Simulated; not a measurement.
# Ga: guest atoms put in, part 2 of 3

This session takes Ga and sets out to relax the crystal and test it as a host for H.

DFT PBE, scalar-relativistic, plane waves, PAW.

### Step 5. Probe: one point at the start

The input, input.yaml:

```yaml
crystal:
  lattice:
    - [1.4136003268, -4.0727801479, -0.0224046252]
    - [1.4136003268, 4.0727801479, -0.0224046252]
    - [-0.1739910616, 0.0, 3.3345024635]
  atoms:
    - { symbol: Ga, position: [0.8657540643, 0.1342459357, 0.25] }
    - { symbol: Ga, position: [0.1342459357, 0.8657540643, 0.75] }
    - { symbol: H, position: [0.4166666667, 0.5833333333, 0.75] }
    - { symbol: H, position: [0.5833333333, 0.4166666667, 0.25] }
basis:
  ecutwfc: 420
kpoints:
  mp_grid: { grid: [6, 6, 6] }
hamiltonian:
  xc: pbe
scf:
  occupations: { method: gaussian, width: 0.1 }
output:
  forces: true
  stress: true
  eigenvalues: true
```

On the command line:

```console
dft run input.yaml --threads 2 --pin off --max-ram 5120MiB --backend cpu --events-out ev --progress --plain --runs-dir out
```

The log of the run, shortened:

```text
[...]
SCF converged after 6 iterations
Free energy (F): -7595.445267 eV
[...]
E sigma→0 (E₀):  -7595.444083 eV
Entropy (-TS):   -0.002369 eV (-0.592 meV/atom)
Fermi energy:    10.643616 eV
[...]
--- Forces (eV/Å), atoms counted from 1 ---
  atom   1  Ga     0.00000000     0.02334830     0.00000000
  atom   2  Ga     0.00000000    -0.02334830    -0.00000000
  atom   3  H      0.00000000     0.05410328    -0.00000000
[...]
--- Stress (GPa, compression-positive) ---
        4.051711       0.000000       2.004838
        0.000000      19.729747      -0.000000
        2.004838      -0.000000      10.014896
  P = ⅓ Tr σ = 11.2655 GPa (112.655 kbar)
--- Band table (eV; the first three rows and the last of 68) ---
  k-point 0: bands = ["-4.6384", "-4.5885", "-4.5555", "-4.5289", "-4.2966", "-4.2845", "-4.2583", "-4.2327", "-4.2316", "-4.1045", "-2.3765", "6.6755", "7.1619", "11.0886", "11.4629", "16.0015", "18.8788", "19.0249"]
[...]
```

Run time: 1.3 s. Hardware: 2 threads of Arm Neoverse V2, shared host; peak memory 0.32 GiB.

Read-out: pressure 11.3 GPa, largest force 0.05 eV/Å, gap on this mesh none (metal). With stress or forces this large, a rough relaxation on a coarse mesh goes ahead of the careful one.

### Step 6. Coarse relaxation

Changes to input.yaml since step 5:

```diff
@@ -13,3 +13,3 @@
 kpoints:
-  mp_grid: { grid: [6, 6, 6] }
+  mp_grid: { grid: [8, 8, 6] }
 hamiltonian:
@@ -22 +22,6 @@
   eigenvalues: true
+relax:
+  adjacent_minimum: "off"
+  f_tol: 0.0325
+  max_steps: 70
+  cell: { stress_tol: 0.24 }
```

On the command line:

```console
dft run input.yaml --threads 2 --pin off --max-ram 5120MiB --backend cpu --events-out ev --progress --plain --runs-dir out
```

The log of the run, shortened:

```text
Warning: RAYON_NUM_THREADS=2 ignored (pool sized by the plan → 2); use --threads N
[...]
[... 2 set-up lines as earlier in the session ...]
Pseudopotential: H, paw, valence charge 1, recommended cutoff 420 eV (normal), H.paw
[... 1 set-up line as earlier in the session ...]
[...]
Crystal: 4 atoms, lattice volume = 38.364 Å³
[...]
relax step   9: F+E_penalty+E_count = -7596.31394746 eV  Δ(F+E_penalty+E_count) = -3.829e-2 eV  max|allowed force component| = 1.915e-1 eV/Å  Δτ_max = 0.0401 Å  P = -0.407 GPa  Ω = 47.855 Å³  energy of the carried Pulay correction = -7.536e-3 eV  (6 SCF iters, dr2 threshold 4.00e-7 eV, accepted)
relax step  10: F+E_penalty+E_count = -7596.36867054 eV  Δ(F+E_penalty+E_count) = -5.472e-2 eV  max|allowed force component| = 3.683e-1 eV/Å  Δτ_max = 0.0324 Å  P = +0.168 GPa  Ω = 48.168 Å³  energy of the carried Pulay correction = -7.756e-3 eV  (7 SCF iters, dr2 threshold 4.00e-7 eV, accepted)
```

### Step 7. The output, continued: 2 H put on empty site 1 of 1 host cells, relaxed

Output, continued:

```text
relax step  11: F+E_penalty+E_count = -7596.42107144 eV  Δ(F+E_penalty+E_count) = -5.240e-2 eV  max|allowed force component| = 9.286e-2 eV/Å  Δτ_max = 0.0308 Å  P = -0.001 GPa  Ω = 47.747 Å³  energy of the carried Pulay correction = -7.460e-3 eV  (6 SCF iters, dr2 threshold 4.00e-7 eV, accepted)
relax step  12: F+E_penalty+E_count = -7596.36768787 eV  Δ(F+E_penalty+E_count) = +5.338e-2 eV  max|allowed force component| = 4.421e-1 eV/Å  Δτ_max = 0.0621 Å  P = +0.642 GPa  Ω = 45.876 Å³  energy of the carried Pulay correction = -6.104e-3 eV  (6 SCF iters, dr2 threshold 4.00e-7 eV, rejected (line search))
relax step  13: F+E_penalty+E_count = -7596.42413989 eV  Δ(F+E_penalty+E_count) = -3.068e-3 eV  max|allowed force component| = 2.230e-2 eV/Å  Δτ_max = 0.0057 Å  P = +0.005 GPa  Ω = 47.455 Å³  energy of the carried Pulay correction = -7.252e-3 eV  (9 SCF iters, accepted)
relax step  14: F+E_penalty+E_count = -7596.44240650 eV  Δ(F+E_penalty+E_count) = -1.827e-2 eV  max|allowed force component| = 2.115e-2 eV/Å  Δτ_max = 0.0000 Å  P = +0.545 GPa  Ω = 47.455 Å³  stress off target by 8.48e-1 GPa  SCF on the basis re-selected at this cell (its energy is not comparable with the rows above)  (8 SCF iters)
relax step  15: F+E_penalty+E_count = -7596.44322977 eV  Δ(F+E_penalty+E_count) = -8.233e-4 eV  max|allowed force component| = 1.536e-2 eV/Å  Δτ_max = 0.0103 Å  P = -0.105 GPa  Ω = 48.166 Å³  energy of the carried Pulay correction = -5.330e-4 eV  (5 SCF iters, dr2 threshold 4.00e-7 eV, accepted)
Basis set: ecut = 420 eV, 939 PW (Γ), exchange–correlation on 72×72×50 points (8 copies of the dense FFT grid, shifted against one another)
iter 1 solved again at ethr=3.54e-8 eV; its pass at ethr=3.10e-3 eV (dr2=9.90e-6 eV) is discarded
SCF iter   1: F=—  HF=-7596.443071 eV  |F-HF|=—  |Δ(HF+E_count)|=         —  Δρ=4.49e-4  dr2=2.19e-6  ethr=3.54e-8  ⟨swp⟩=3.0  Hψ=13787  notcnv=0
preconditioner: auto → Kerker (q_TF=auto, 2.492 Å⁻¹)  [metal: Δε(μ)=0.094 eV  Ē_g=15.835 eV  σ=0.100 eV  W_gap=0.48  n_scr=12 (ndim 8)  ℏωp=28.3 eV  f_vac=0.000  D(μ)=0.45/eV (n_scr^D=0)]
SCF iter   2: F=—  HF=-7596.443594 eV  |F-HF|=—  |Δ(HF+E_count)|=   5.23e-4  Δρ=2.28e-4  dr2=6.40e-7  ethr=7.83e-9  ⟨swp⟩=2.0  Hψ=3642  notcnv=0
SCF iter   3: F=—  HF=-7596.443773 eV  |F-HF|=—  |Δ(HF+E_count)|=   1.79e-4  Δρ=3.38e-5  dr2=2.74e-8  ethr=2.29e-9  ⟨swp⟩=2.5  Hψ=3705  notcnv=0
SCF iter   4: F=—  HF=-7596.443777 eV  |F-HF|=—  |Δ(HF+E_count)|=   3.79e-6  Δρ=4.99e-6  dr2=6.12e-9  ethr=9.80e-11  ⟨swp⟩=2.0  Hψ=3647  notcnv=0
SCF iter   5: F=-7596.443777 eV  HF=-7596.443777 eV  |F-HF|=1.18e-10  |Δ(HF+E_count)|=   5.50e-8  Δρ=1.00e-6  dr2=8.47e-10  ethr=3.29e-12  ⟨swp⟩=2.3  Hψ=7810  notcnv=0
SCF 16 converged in 5 iterations: F = -7596.443777 eV  dr2 = 8.47e-10
relax step  16: F+E_penalty+E_count = -7596.44377707 eV  Δ(F+E_penalty+E_count) = -5.473e-4 eV  max|allowed force component| = 1.555e-2 eV/Å  Δτ_max = 0.0000 Å  P = -0.108 GPa  Ω = 48.166 Å³  stress off target by 1.67e-1 GPa  SCF on the basis re-selected at this cell (its energy is not comparable with the rows above)  (5 SCF iters)
basis re-selected at this cell: Δ(F+E_penalty+E_count) = -5.473e-4 eV, ΔP = -0.003 GPa vs the last step (what re-selecting the basis moved, of the pressure what is left beyond the Pulay correction that the steps carried, after the strain that the cell walked since its last selection, with what the two solves' SCF thresholds leave and, on support functions, any second-order correction that the steps lacked; it is no measure of the basis error at this ecutwfc). The dense FFT grid was sized anew with the basis: this SCF ran on 36×36×25 points, the steps before it on 32×32×25, so part of this shift can come from that change (see relax.cell in the input reference). This SCF's stress stands 1.67e-1 GPa from its target on what of the cell is left free (relax.cell.stress_tol is 2.40e-1 GPa) and its largest allowed force component is 1.56e-2 eV/Å (relax.f_tol is 3.25e-2 eV/Å): within both
SCF converged after 5 iterations
Free energy (F): -7596.443777 eV
Harris-Foulkes:  -7596.443777 eV  (|F-HF|=1.18e-10)
Internal energy: -7596.441511 eV  (E = F + TS)
E sigma→0 (E₀):  -7596.442644 eV
Entropy (-TS):   -0.002266 eV (-0.567 meV/atom)
Fermi energy:    7.509657 eV
--- Per-component energies (eV) ---
  E_band       = -123.255965
  E_kinetic    = 254.839392
  E_local      = -3871.756100  (includes V_loc(G=0)·N_el)
  E_nonlocal   = 847.611205
  E_hartree    = 1798.795715
  E_xc         = -155.868389
  E_vxc        = -138.397157  (∫ρ·V_xc dr)
  E_paw        = -3972.403109  (= ΣΔE_a)
  E_vpaw       = -813.142269  (= ΣTr[D̂ρ^β])
  E_aug_tail   = -0.002424  (compensation charges beyond the density's cutoff)
  E_ewald      = -2497.657802
  E_smearing   = -0.002266  (= −TS)
  E_closure    = -0.000000  (closes the sum)
  Σ components = -7596.443777   (vs F -7596.443777, Δ=0.00e0)
--- Forces (eV/Å), atoms counted from 1 ---
  atom   1  Ga     0.00000000     0.00539169    -0.00000000
  atom   2  Ga     0.00000000    -0.00539169     0.00000000
  atom   3  H      0.00000000    -0.01555089     0.00000000
  atom   4  H      0.00000000     0.01555089    -0.00000000
  max |Σ_I F_I| component: 0.00e0 eV/Å
--- Stress (GPa, compression-positive) ---
       -0.074252      -0.000000      -0.032711
       -0.000000      -0.094237      -0.000000
       -0.032710      -0.000000      -0.155574
  P = ⅓ Tr σ = -0.1080 GPa (-1.080 kbar)
--- Band table (eV; the first three rows and the last of 114) ---
  k-point 0: bands = ["-7.5260", "-7.4906", "-7.4515", "-7.4417", "-7.2551", "-7.2518", "-7.2313", "-7.1870", "-7.1672", "-7.1397", "-3.5907", "3.6407", "3.6494", "5.8030", "7.9244", "13.5762", "14.0013", "14.5338"]
  k-point 1: bands = ["-7.5212", "-7.4909", "-7.4380", "-7.4207", "-7.2618", "-7.2567", "-7.2415", "-7.1784", "-7.1661", "-7.1638", "-3.2944", "3.2576", "3.9415", "4.4252", "9.3877", "11.3057", "13.0307", "17.1665"]
  k-point 2: bands = ["-7.5110", "-7.4954", "-7.3893", "-7.3745", "-7.2858", "-7.2647", "-7.2574", "-7.2317", "-7.1659", "-7.1588", "-2.4064", "1.0581", "4.7468", "4.8703", "8.6107", "8.8795", "14.8825", "18.0526"]
  k-point 113: bands = ["-7.5056", "-7.5056", "-7.3747", "-7.3747", "-7.2556", "-7.2556", "-7.2513", "-7.2513", "-7.1733", "-7.1733", "0.1051", "0.1051", "1.8993", "1.8993", "13.9565", "13.9565", "14.9488", "14.9488"]
--- Relaxed structure (14 steps of the walk, 13 accepted, 2 SCFs on fresh bases) ---
  F+E_penalty+E_count = -7596.44377707 eV   max|allowed force component| = 1.555e-2 eV/Å   (the final SCF, on the basis selected at the relaxed cell)
  cell:  # Å, volume = 48.1660 Å³
    - [1.402097441779416, -4.599426197428607, 0.014746146082470692]
    - [1.402097441779416, 4.599426197428607, 0.014746146082470359]
    - [-0.07861529904221196, -1.3293868242027928e-16, 3.733637530574063]
  atoms:
    - { symbol: Ga, position: [0.8832437368114456, 0.11675626318855448, 0.24999999999999994] }
    - { symbol: Ga, position: [0.11675626318855437, 0.8832437368114456, 0.7499999999999999] }
    - { symbol: H, position: [0.30666523119771133, 0.6933347688022887, 0.7499999999999999] }
    - { symbol: H, position: [0.6933347688022887, 0.3066652311977115, 0.2499999999999999] }
```

Run time: 41 s. Hardware: 2 threads of Arm Neoverse V2, shared host; peak memory 0.41 GiB.

Step by step:

```tsv
step	energy from step 1 (eV/cell)	largest force component (eV/Å)	pressure (GPa)	volume (Å³)
1	0.0000	0.1122	11.48	38.36
2	-0.2158	0.1089	3.08	42.88
3	-0.2922	0.0621	0.63	45.11
4	-0.3252	0.0486	-0.03	45.86
5	-0.3671	0.1875	0.29	45.97
6	-0.5252	0.4498	0.18	46.11
7	-0.7405	0.3891	0.17	46.17
8	-0.8535	0.2256	1.71	46.40
9	-0.8918	0.1915	-0.41	47.86
10	-0.9465	0.3683	0.17	48.17
11	-0.9989	0.0929	0.00	47.75
12x	-0.9455	0.4421	0.64	45.88
13	-1.0020	0.0223	0.01	47.46
14	-1.0202	0.0211	0.54	47.46
15	-1.0211	0.0154	-0.10	48.17
16	-1.0216	0.0156	-0.11	48.17
```

Step 1 is the start. Steps 14, 16 repeat the geometry before on a plane-wave basis chosen anew for that cell, so the energy can jump there without any move; the table keeps such jumps. 1 step was tried and not accepted (marked x).

| input's cell | before | after | change |
| --- | --- | --- | --- |
| a (Å) | 4.311 | 4.808 | +11.5 % |
| b (Å) | 4.311 | 4.808 | +11.5 % |
| c (Å) | 3.339 | 3.734 | +11.8 % |
| α (°) | 91.28 | 90.18 | -1.10° |
| β (°) | 91.28 | 90.18 | -1.10° |
| γ (°) | 141.71 | 146.09 | +4.38° |
| volume (Å³/atom) | 9.59 | 12.04 | +25.6 % |

The largest move, 1.01 Å, apart from the change of the cell, is shared by several atoms, H3 among them.

(Continued in part 3 of 3.)
